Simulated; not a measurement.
**CH2AlNSe: a spread of methods and bases**

How do the results and run time of CH2AlNSe respond when the settings are drawn wide?

The runs use an electronic-structure code, Gaussian basis; the settings change from run to run.

## (1) The geometry

The structure was relaxed beforehand with PBE0-D4 in a triple-zeta def2 set.

6 atoms, charge 0, spin multiplicity 1.

Atoms are counted from 1 here; the program's logs count them from 0.

Bond lengths: N1–C2 1.157 Å, N1–H5 1.000 Å, C2–Al3 2.058 Å, Al3–Se4 2.166 Å, Al3–H6 1.575 Å. Angles: C2–N1–H5 164.8°, N1–C2–Al3 168.0°, C2–Al3–Se4 96.7°, C2–Al3–H6 110.0°, Se4–Al3–H6 153.3°.

## (2) RPBE/def2-SVPD

Set apart from the defaults: coordinates scaled by 0.92.

The input, in.yaml:

```yaml
crystal:
  periodic: [false, false, false]
  atoms:
    - {symbol: N, position_ang: [0.444570, 0.566279, -1.463333]}
    - {symbol: C, position_ang: [0.274536, 0.381932, -0.428518]}
    - {symbol: Al, position_ang: [-0.222163, -0.266435, 1.279574]}
    - {symbol: Se, position_ang: [-1.202081, -1.879405, 0.641427]}
    - {symbol: H, position_ang: [0.463127, 0.519719, -2.381697]}
    - {symbol: H, position_ang: [0.280742, 0.619031, 2.310043]}
basis:
  gaussian: {orbitals: def2-SVPD}
hamiltonian: {xc: {name: RPBE}}
output: {forces: true}
```

On the command line:

```bash
$ dft run in.yaml --threads 2 --pin off --events-out ev --progress --plain --max-ram 4352MiB
```

What it wrote:

```text
Functional definition: RPBE
  name "RPBE"
  cite "Hammer, Hansen & Nørskov, Phys. Rev. B 59, 7413 (1999) doi:10.1103/PhysRevB.59.7413"
  cite "Perdew, Burke & Ernzerhof, Phys. Rev. Lett. 77, 3865 (1996) doi:10.1103/PhysRevLett.77.3865"
  parameter kappa = 0.804
  parameter beta = 0.06672455060314922
  exchange = rpbe_x(kappa = kappa, mu = beta*pi^2/3)
  correlation = pbe_c(beta = beta)
1152 factors; their error is unknown
mean field evaluation 1: about -74482.9354 eV, gradient 4.5e1 eV
mean field evaluation 2: about -74479.9170 eV, gradient 5.7e1 eV
mean field evaluation 4: about -74487.8298 eV, gradient 6.7e0 eV
mean field evaluation 8: about -74487.9845 eV, gradient 2.3e-1 eV
mean field evaluation 16: about -74487.9343 eV, gradient 3.3e-4 eV
mean field -74487.93429949 eV, -2737.3810957710 hartree, gradient 1.2e-5 eV, S^2 0.000000; 0 other end points of the search recorded, 0 dependent functions left out
the calculation of the forces begins
reference -74487.93435178 eV, -2737.3810976925 hartree; 31, 31 occupied and 90, 90 virtual orbitals, 1152 factors
Total energy: -74487.93435178 eV, -2737.3810976925 hartree
Atom 0 at     0.444570     0.566279    -1.463333 Å, force     2.821195     3.402122   -13.035645 eV/Å
Atom 1 at     0.274536     0.381932    -0.428518 Å, force    -2.335524    -2.349292    16.409407 eV/Å
Atom 2 at    -0.222163    -0.266435     1.279574 Å, force     1.467296     2.493456     1.892345 eV/Å
Atom 3 at    -1.202081    -1.879405     0.641427 Å, force    -2.987905    -4.893625    -1.656755 eV/Å
Atom 4 at     0.463127     0.519719    -2.381697 Å, force     0.208593    -0.133181    -5.603636 eV/Å
Atom 5 at     0.280742     0.619031     2.310043 Å, force     0.826345     1.480520     1.994284 eV/Å
Dipole moment:     0.544611     0.796086    -0.853727 e Å
```

It took 1.9 s on 2 threads of Arm Neoverse V2, shared host.

Largest force 16.740 eV/Å, dipole 6.19 D.

## (3) r2SCANh/6-31G*

This run has coordinates scaled by 1.25, the search for lower states set to light.

The input, in.yaml:

```yaml
crystal:
  periodic: [false, false, false]
  atoms:
    - {symbol: N, position_ang: [0.604035, 0.769400, -1.988224]}
    - {symbol: C, position_ang: [0.373011, 0.518930, -0.582226]}
    - {symbol: Al, position_ang: [-0.301851, -0.362005, 1.738552]}
    - {symbol: Se, position_ang: [-1.633262, -2.553540, 0.871503]}
    - {symbol: H, position_ang: [0.629249, 0.706140, -3.236001]}
    - {symbol: H, position_ang: [0.381443, 0.841074, 3.138645]}
basis:
  gaussian: {orbitals: "6-31G*"}
hamiltonian: {xc: {name: r2SCANh}}
scf: {lower_state_search: light}
```

The command is unchanged.

What it wrote (excerpt; [...] marks lines left out):

```text
Functional definition: r2SCANh
  name "r2SCANh"
  cite "Bursch, Neugebauer, Ehlert & Grimme, J. Chem. Phys. 156, 134105 (2022) doi:10.1063/5.0086040"
  cite "Furness, Kaplan, Ning, Perdew & Sun, J. Phys. Chem. Lett. 11, 8208 (2020) doi:10.1021/acs.jpclett.0c02405"
  cite "Furness, Kaplan, Ning, Perdew & Sun, J. Phys. Chem. Lett. 11, 9248 (2020) doi:10.1021/acs.jpclett.0c03077"
  parent r2scan
[...]
841 factors; integrals over basis functions are off by at most 8.4e-4 eV
[...]
mean field -74488.19075440 eV, -2737.3905203150 hartree, gradient 2.1e-5 eV, S^2 0.000000; 0 other end points of the search recorded, 0 dependent functions left out
reference -74488.19076519 eV, -2737.3905207116 hartree; 31, 31 occupied and 57, 57 virtual orbitals, 841 factors
Total energy: -74488.19076519 eV, -2737.3905207116 hartree
```

It took 2.3 s on 2 threads of Arm Neoverse V2, shared host.

## (4) SVWN5/def2-SVPD

Set apart from the defaults: the search for lower states set to full.

The input, in.yaml:

```yaml
crystal:
  periodic: [false, false, false]
  atoms:
    - {symbol: N, position_ang: [0.483228, 0.615520, -1.590579]}
    - {symbol: C, position_ang: [0.298409, 0.415144, -0.465780]}
    - {symbol: Al, position_ang: [-0.241481, -0.289604, 1.390842]}
    - {symbol: Se, position_ang: [-1.306610, -2.042832, 0.697203]}
    - {symbol: H, position_ang: [0.503399, 0.564912, -2.588801]}
    - {symbol: H, position_ang: [0.305155, 0.672859, 2.510916]}
basis:
  gaussian: {orbitals: def2-SVPD}
hamiltonian: {xc: {name: SVWN5}}
scf: {lower_state_search: full}
```

Same command.

What it wrote:

```text
Functional definition: SVWN5
  name "SVWN5"
  cite "Dirac, Proc. Camb. Phil. Soc. 26, 376 (1930) doi:10.1017/S0305004100016108"
  cite "Slater, Phys. Rev. 81, 385 (1951) doi:10.1103/PhysRev.81.385"
  cite "Vosko, Wilk & Nusair, Can. J. Phys. 58, 1200 (1980) doi:10.1139/p80-159"
  exchange = slater_x
  correlation = vwn5_c
1152 factors; their error is unknown
mean field evaluation 1: about -74346.0809 eV, gradient 4.3e1 eV
mean field evaluation 2: about -74327.7576 eV, gradient 8.1e1 eV
mean field evaluation 4: about -74350.7769 eV, gradient 7.8e0 eV
mean field evaluation 8: about -74350.9999 eV, gradient 2.9e-1 eV
mean field evaluation 16: about -74350.9497 eV, gradient 1.2e-4 eV
mean field evaluation 32: about -74337.9958 eV, gradient 2.9e1 eV
mean field -74350.94965806 eV, -2732.3470030499 hartree, gradient 2.2e-5 eV, S^2 0.000000; 2 other end points of the search recorded, 0 dependent functions left out
reference -74350.94970771 eV, -2732.3470048746 hartree; 31, 31 occupied and 90, 90 virtual orbitals, 1152 factors
Total energy: -74350.94970771 eV, -2732.3470048746 hartree
```

Run time: 1.4 s. Hardware: 2 threads of Arm Neoverse V2, shared host.

## (5) B97M-V/def2-mTZVP

Set apart from the defaults: charge +1, multiplicity 2, restricted open-shell orbitals, coordinates scaled by 1.12.

The input, in.yaml:

```yaml
crystal:
  periodic: [false, false, false]
  atoms:
    - {symbol: N, position_ang: [0.541216, 0.689383, -1.781449]}
    - {symbol: C, position_ang: [0.334218, 0.464961, -0.521674]}
    - {symbol: Al, position_ang: [-0.270459, -0.324356, 1.557743]}
    - {symbol: Se, position_ang: [-1.463403, -2.287972, 0.780867]}
    - {symbol: H, position_ang: [0.563807, 0.632702, -2.899457]}
    - {symbol: H, position_ang: [0.341773, 0.753602, 2.812226]}
basis:
  gaussian: {orbitals: def2-mTZVP}
total_charge: 1
magnetization: {spin_polarized: false, initial_magnetization: 1}
hamiltonian: {xc: {name: B97M-V}}
output: {forces: true}
```

The command is unchanged.

What it wrote (excerpt; [...] marks lines left out):

```text
Functional definition: B97M-V
  name "B97M-V"
  cite "Mardirossian & Head-Gordon, J. Chem. Phys. 142, 074111 (2015) doi:10.1063/1.4907719"
  cite "Becke, J. Chem. Phys. 107, 8554 (1997) doi:10.1063/1.475007"
  cite "Vydrov & Van Voorhis, J. Chem. Phys. 133, 244103 (2010) doi:10.1063/1.3521275"
  # Of w^i u^j: cxij and so on, Table III.
[...]
  gx(w, u) = cx00 + cx01*u + cx02*u^2 + (cx10 + cx11*u)*w
  gss(w, u) = css00 + css02*u^2 + css10*w + (css32*w^3 + css42*w^4)*u^2
  gos(w, u) = cos00 + cos01*u + cos03*u^3 + cos10*w + cos32*w^3*u^2
[...]
      + integral(e_c_pw_mod_opposite_spin*gos(b97_w_opposite, b97_u_opposite)) + vv10(b, c)
1011 factors; their error is unknown
[...]
mean field -74483.29755503 eV, -2737.2106985548 hartree, gradient 3.1e-6 eV, S^2 0.750000; 3 other end points of the search recorded, 0 dependent functions left out
[...]
reference -74483.29761477 eV, -2737.2107007503 hartree; 31, 30 occupied and 71, 72 virtual orbitals, 1011 factors
Total energy: -74483.29761477 eV, -2737.2107007503 hartree
Atom 0 at     0.541216     0.689383    -1.781449 Å, force    -1.765814    -2.155763     7.831669 eV/Å
Atom 1 at     0.334218     0.464961    -0.521674 Å, force     1.484044     1.488508   -10.479046 eV/Å
Atom 2 at    -0.270459    -0.324356     1.557743 Å, force     0.288327     0.464198     0.088037 eV/Å
Atom 3 at    -1.463403    -2.287972     0.780867 Å, force     0.793882     1.311442     0.570618 eV/Å
Atom 4 at     0.563807     0.632702    -2.899457 Å, force    -0.025010     0.249464     3.491517 eV/Å
Atom 5 at     0.341773     0.753602     2.812226 Å, force    -0.775429    -1.357849    -1.502795 eV/Å
Dipole moment:     0.621179     0.940907    -0.579438 e Å
```

Run time: 18 s. Hardware: 2 threads of Arm Neoverse V2, shared host; peak memory 0.34 GiB.

Largest force 10.688 eV/Å.

## (6) LC-wPBE/def2-mTZVP

This run has atoms shaken by 0.08 Å.

The input, in.yaml:

```yaml
crystal:
  periodic: [false, false, false]
  atoms:
    - {symbol: N, position_ang: [0.468415, 0.589542, -1.502063]}
    - {symbol: C, position_ang: [0.239974, 0.505471, -0.460157]}
    - {symbol: Al, position_ang: [-0.270209, -0.271454, 1.401700]}
    - {symbol: Se, position_ang: [-1.302173, -2.037916, 0.596147]}
    - {symbol: H, position_ang: [0.543988, 0.681645, -2.521563]}
    - {symbol: H, position_ang: [0.317102, 0.574219, 2.421673]}
basis:
  gaussian: {orbitals: def2-mTZVP}
hamiltonian: {xc: {name: LC-wPBE}}
output: {forces: true}
```

Launched as before.

What it wrote (excerpt; [...] marks lines left out):

```text
Functional definition: LC-wPBE
  name "LC-wPBE"
  cite "Vydrov & Scuseria, J. Chem. Phys. 125, 234109 (2006) doi:10.1063/1.2409292"
  cite "Heyd & Scuseria, J. Chem. Phys. 120, 7274 (2004) doi:10.1063/1.1668634"
  cite "Ernzerhof & Perdew, J. Chem. Phys. 109, 3313 (1998) doi:10.1063/1.476928"
  cite "Perdew, Burke & Ernzerhof, Phys. Rev. Lett. 77, 3865 (1996) doi:10.1103/PhysRevLett.77.3865"
  parent pbe
[...]
1011 factors; their error is unknown
306 factors; integrals over basis functions are off by at most 2.4e-5 eV
[...]
mean field -74492.22577136 eV, -2737.5388044532 hartree, gradient 4.7e-5 eV, S^2 0.000000; 0 other end points of the search recorded, 0 dependent functions left out
[...]
reference -74492.22577136 eV, -2737.5388044534 hartree; 31, 31 occupied and 71, 71 virtual orbitals, 1011 factors
Total energy: -74492.22577136 eV, -2737.5388044534 hartree
Atom 0 at     0.468415     0.589542    -1.502063 Å, force     2.550777     1.509097   -13.965232 eV/Å
Atom 1 at     0.239974     0.505471    -0.460157 Å, force    -2.399420    -1.076239    12.577610 eV/Å
Atom 2 at    -0.270209    -0.271454     1.401700 Å, force    -1.407480    -2.193983    -2.002981 eV/Å
Atom 3 at    -1.302173    -2.037916     0.596147 Å, force     0.359966     0.673834     0.564069 eV/Å
Atom 4 at     0.543988     0.681645    -2.521563 Å, force     0.048625    -0.218286     1.165618 eV/Å
Atom 5 at     0.317102     0.574219     2.421673 Å, force     0.847532     1.305577     1.660916 eV/Å
Dipole moment:     0.813478     1.309855    -0.907796 e Å
```

It took 1.8 s on 2 threads of Arm Neoverse V2, shared host.

Largest force 14.276 eV/Å, dipole 8.59 D.

## (7) r2SCAN0/pcseg-2

Set apart from the defaults: D3(BJ) with three-body dispersion.

The input, in.yaml:

```yaml
crystal:
  periodic: [false, false, false]
  atoms:
    - {symbol: N, position_ang: [0.483228, 0.615520, -1.590579]}
    - {symbol: C, position_ang: [0.298409, 0.415144, -0.465780]}
    - {symbol: Al, position_ang: [-0.241481, -0.289604, 1.390842]}
    - {symbol: Se, position_ang: [-1.306610, -2.042832, 0.697203]}
    - {symbol: H, position_ang: [0.503399, 0.564912, -2.588801]}
    - {symbol: H, position_ang: [0.305155, 0.672859, 2.510916]}
basis:
  gaussian: {orbitals: pcseg-2}
hamiltonian: {xc: {name: r2SCAN0}, dispersion: d3bjatm}
output: {forces: true}
```

Launched as before.

What it wrote (excerpt; [...] marks lines left out):

```text
Functional definition: r2SCAN0
  name "r2SCAN0"
  cite "Bursch, Neugebauer, Ehlert & Grimme, J. Chem. Phys. 156, 134105 (2022) doi:10.1063/5.0086040"
  cite "Furness, Kaplan, Ning, Perdew & Sun, J. Phys. Chem. Lett. 11, 8208 (2020) doi:10.1021/acs.jpclett.0c02405"
  cite "Furness, Kaplan, Ning, Perdew & Sun, J. Phys. Chem. Lett. 11, 9248 (2020) doi:10.1021/acs.jpclett.0c03077"
  parent r2scan
[...]
1091 factors; their error is unknown
[...]
mean field -74504.60714864 eV, -2737.9938116758 hartree, gradient 1.6e-5 eV, S^2 0.000000; 0 other end points of the search recorded, 0 dependent functions left out
[...]
reference -74504.60715934 eV, -2737.9938120692 hartree; 31, 31 occupied and 134, 134 virtual orbitals, 1091 factors
Total energy: -74504.65297105 eV, -2737.9954956184 hartree
Atom 0 at     0.483228     0.615520    -1.590579 Å, force    -0.111327    -0.140224     0.431094 eV/Å
Atom 1 at     0.298409     0.415144    -0.465780 Å, force     0.113411     0.126615    -0.643291 eV/Å
Atom 2 at    -0.241481    -0.289604     1.390842 Å, force    -0.039190    -0.065499    -0.022895 eV/Å
Atom 3 at    -1.306610    -2.042832     0.697203 Å, force     0.087142     0.145588     0.077490 eV/Å
Atom 4 at     0.503399     0.564912    -2.588801 Å, force    -0.002332     0.015889     0.242277 eV/Å
Atom 5 at     0.305155     0.672859     2.510916 Å, force    -0.047704    -0.082369    -0.084676 eV/Å
Dipole moment:     0.657749     0.976670    -0.848439 e Å
```

Run time: 5.5 s. Hardware: 2 threads of Arm Neoverse V2, shared host; peak memory 0.4 GiB.

Largest force 0.665 eV/Å, dipole 6.97 D.

## (8) PBE0/def2-SVPD

This run has charge +1, multiplicity 2, restricted open-shell orbitals, high accuracy.

in.yaml: that of step 7 with these lines changed.

```diff
@@ -10,4 +10,7 @@
 basis:
-  gaussian: {orbitals: pcseg-2}
-hamiltonian: {xc: {name: r2SCAN0}, dispersion: d3bjatm}
+  gaussian: {orbitals: def2-SVPD}
+total_charge: 1
+magnetization: {spin_polarized: false, initial_magnetization: 1}
+hamiltonian: {xc: {name: PBE0}}
+accuracy: high
 output: {forces: true}
```

The command is unchanged.

What it wrote (excerpt; [...] marks lines left out):

```text
Functional definition: PBE0
  name "PBE0"
  cite "Adamo & Barone, J. Chem. Phys. 110, 6158 (1999) doi:10.1063/1.478522"
  cite "Perdew, Burke & Ernzerhof, Phys. Rev. Lett. 77, 3865 (1996) doi:10.1103/PhysRevLett.77.3865"
  parent pbe
[...]
2267 factors; integrals over basis functions are off by at most 4.9e-9 eV
[...]
mean field -74472.31324771 eV, -2736.8070327064 hartree, gradient 6.1e-8 eV, S^2 0.750000; 2 other end points of the search recorded, 0 dependent functions left out
[...]
reference -74472.31325186 eV, -2736.8070328590 hartree; 31, 30 occupied and 90, 91 virtual orbitals, 2267 factors
Total energy: -74472.31325186 eV, -2736.8070328590 hartree
Atom 0 at     0.483228     0.615520    -1.590579 Å, force    -0.308403    -0.393721     1.155195 eV/Å
Atom 1 at     0.298409     0.415144    -0.465780 Å, force     0.099251     0.093005    -0.776871 eV/Å
Atom 2 at    -0.241481    -0.289604     1.390842 Å, force     1.097589     1.813155     0.807584 eV/Å
Atom 3 at    -1.306610    -2.042832     0.697203 Å, force    -0.954548    -1.556417    -0.447891 eV/Å
Atom 4 at     0.503399     0.564912    -2.588801 Å, force     0.219892     0.290209    -0.713308 eV/Å
Atom 5 at     0.305155     0.672859     2.510916 Å, force    -0.153781    -0.246231    -0.024709 eV/Å
Dipole moment:     0.592289     0.887305    -0.670406 e Å
```

It took 19 s on 2 threads of Arm Neoverse V2, shared host; peak memory 0.62 GiB.

Largest force 2.268 eV/Å.

## (9) PBEsol/STO-3G

Set apart from the defaults: atoms shaken by 0.03 Å, D3(BJ) with three-body dispersion, relativity set to scalar, the search for lower states set to full.

The input, in.yaml:

```yaml
crystal:
  periodic: [false, false, false]
  atoms:
    - {symbol: N, position_ang: [0.507012, 0.615095, -1.610596]}
    - {symbol: C, position_ang: [0.297869, 0.366372, -0.524582]}
    - {symbol: Al, position_ang: [-0.235168, -0.326727, 1.414910]}
    - {symbol: Se, position_ang: [-1.279574, -2.041912, 0.676042]}
    - {symbol: H, position_ang: [0.554139, 0.639092, -2.598480]}
    - {symbol: H, position_ang: [0.337818, 0.694392, 2.523932]}
basis:
  gaussian: {orbitals: STO-3G}
hamiltonian: {xc: {name: PBEsol}, dispersion: d3bjatm, pseudopotentials: {relativity: scalar}}
scf: {lower_state_search: full}
```

Launched as before.

What it wrote:

```text
Functional definition: PBEsol
  name "PBEsol"
  cite "Perdew et al., Phys. Rev. Lett. 100, 136406 (2008) doi:10.1103/PhysRevLett.100.136406"
  cite "Perdew, Burke & Ernzerhof, Phys. Rev. Lett. 77, 3865 (1996) doi:10.1103/PhysRevLett.77.3865"
  parent pbesol
  exchange = pbesol_x
  correlation = pbesol_c
431 factors; integrals over basis functions are off by at most 5.4e-5 eV
mean field evaluation 1: about -74172.3872 eV, gradient 3.1e1 eV
mean field evaluation 2: about -74172.3128 eV, gradient 3.1e1 eV
mean field evaluation 4: about -74174.9808 eV, gradient 2.6e1 eV
mean field evaluation 8: about -74177.7671 eV, gradient 6.7e-1 eV
mean field evaluation 16: about -74177.7699 eV, gradient 1.9e-4 eV
mean field evaluation 32: about -74152.2001 eV, gradient 4.1e1 eV
mean field -74177.76992866 eV, -2725.9827653798 hartree, gradient 1.4e-5 eV, S^2 0.000000; 0 other end points of the search recorded, 0 dependent functions left out
reference -74177.76995131 eV, -2725.9827662122 hartree; 31, 31 occupied and 8, 8 virtual orbitals, 431 factors
Total energy: -74177.83133606 eV, -2725.9850220602 hartree
Relativity: scalar
```

Wall time 0.55 s (2 threads of Arm Neoverse V2, shared host).

## (10) PBE-QIDH/def2-SVP

This run has charge +1, multiplicity 2, atoms shaken by 0.08 Å.

The input, in.yaml:

```yaml
crystal:
  periodic: [false, false, false]
  atoms:
    - {symbol: N, position_ang: [0.541681, 0.611073, -1.578699]}
    - {symbol: C, position_ang: [0.231437, 0.552103, -0.412344]}
    - {symbol: Al, position_ang: [-0.296752, -0.213873, 1.323647]}
    - {symbol: Se, position_ang: [-1.314234, -2.225440, 0.611592]}
    - {symbol: H, position_ang: [0.588550, 0.677370, -2.602924]}
    - {symbol: H, position_ang: [0.229674, 0.641515, 2.383764]}
basis:
  gaussian: {orbitals: def2-SVP}
total_charge: 1
magnetization: {spin_polarized: true, initial_magnetization: 1}
hamiltonian: {xc: {name: PBE-QIDH}}
output: {forces: true}
```

Launched as before.

What it wrote (excerpt; [...] marks lines left out):

```text
Functional definition: PBE-QIDH
  name "PBE-QIDH"
  cite "Brémond, Sancho-García, Pérez-Jiménez & Adamo, J. Chem. Phys. 141, 031101 (2014) doi:10.1063/1.4890314"
  cite "Perdew, Burke & Ernzerhof, Phys. Rev. Lett. 77, 3865 (1996) doi:10.1103/PhysRevLett.77.3865"
[...]
859 factors; integrals over basis functions are off by at most 9.6e-4 eV
[...]
mean field -74453.59119146 eV, -2736.1190098295 hartree, gradient 6.6e-6 eV, S^2 0.757146; 4 other end points of the search recorded, 0 dependent functions left out
16 core orbitals not correlated: weight in the atoms' cores, before any rotation towards them, 1.000 or more for the frozen orbitals, at most 0.000 for the correlated occupied ones
reference -74453.59120198 eV, -2736.1190102162 hartree; 15, 14 occupied and 57, 58 virtual orbitals, 859 factors
second order -17.06178532 eV of doubles, -0.00000000 eV of singles
[...]
Total energy: -74459.27846376 eV, -2736.3280132314 hartree
Atom 0 at     0.541681     0.611073    -1.578699 Å, force    -1.869213    -0.006137     5.143278 eV/Å
Atom 1 at     0.231437     0.552103    -0.412344 Å, force     1.863622     0.190053    -7.100927 eV/Å
Atom 2 at    -0.296752    -0.213873     1.323647 Å, force    -1.181658    -2.138642    -0.497802 eV/Å
Atom 3 at    -1.314234    -2.225440     0.611592 Å, force     0.498149     1.076428     0.467786 eV/Å
Atom 4 at     0.588550     0.677370    -2.602924 Å, force     0.249377     0.054242     0.529609 eV/Å
Atom 5 at     0.229674     0.641515     2.383764 Å, force     0.439722     0.824056     1.458055 eV/Å
Dipole moment:     0.659010     1.205787    -0.726000 e Å
```

Wall time 14 s (2 threads of Arm Neoverse V2, shared host); peak memory 0.27 GiB.

Largest force 7.344 eV/Å, ⟨S²⟩ 0.757.

## (11) All runs side by side

```tsv
level	charge	multiplicity	geometry	functions	energy (eV)	time
RPBE/def2-SVPD	0	1	scaled	121	-74487.934	1.9 s
r2SCANh/6-31G*	0	1	scaled	88	-74488.191	2.3 s
SVWN5/def2-SVPD	0	1	relaxed	121	-74350.950	1.4 s
B97M-V/def2-mTZVP	1	2	scaled	102	-74483.298	18 s
LC-wPBE/def2-mTZVP	0	1	shaken	102	-74492.226	1.8 s
r2SCAN0/pcseg-2	0	1	relaxed	165	-74504.653	5.5 s
PBE0/def2-SVPD	1	2	relaxed	121	-74472.313	19 s
PBEsol/STO-3G	0	1	shaken	39	-74177.831	0.55 s
PBE-QIDH/def2-SVP	1	2	shaken	88	-74459.278	14 s
```

## (12) What came out

| quantity | value |
| --- | --- |
| runs | 9 |
| quickest | PBEsol/STO-3G, 0.55 s |
| slowest | PBE0/def2-SVPD, 19 s |
| spread of total energies, same state and geometry | 153.7 eV |

**Reading.** PBE0/def2-SVPD took 34 times as long as PBEsol/STO-3G. The jobs differ in tasks and options as well as level. The totals spread over 154 eV; they can't be compared across methods or bases. At the PBE0-D4/def2-TZVP geometry and in the same state, runs without warnings or point charges leave forces up to 0.67 eV/Å (r2SCAN0/pcseg-2), against 16.7 eV/Å where the atoms were moved.
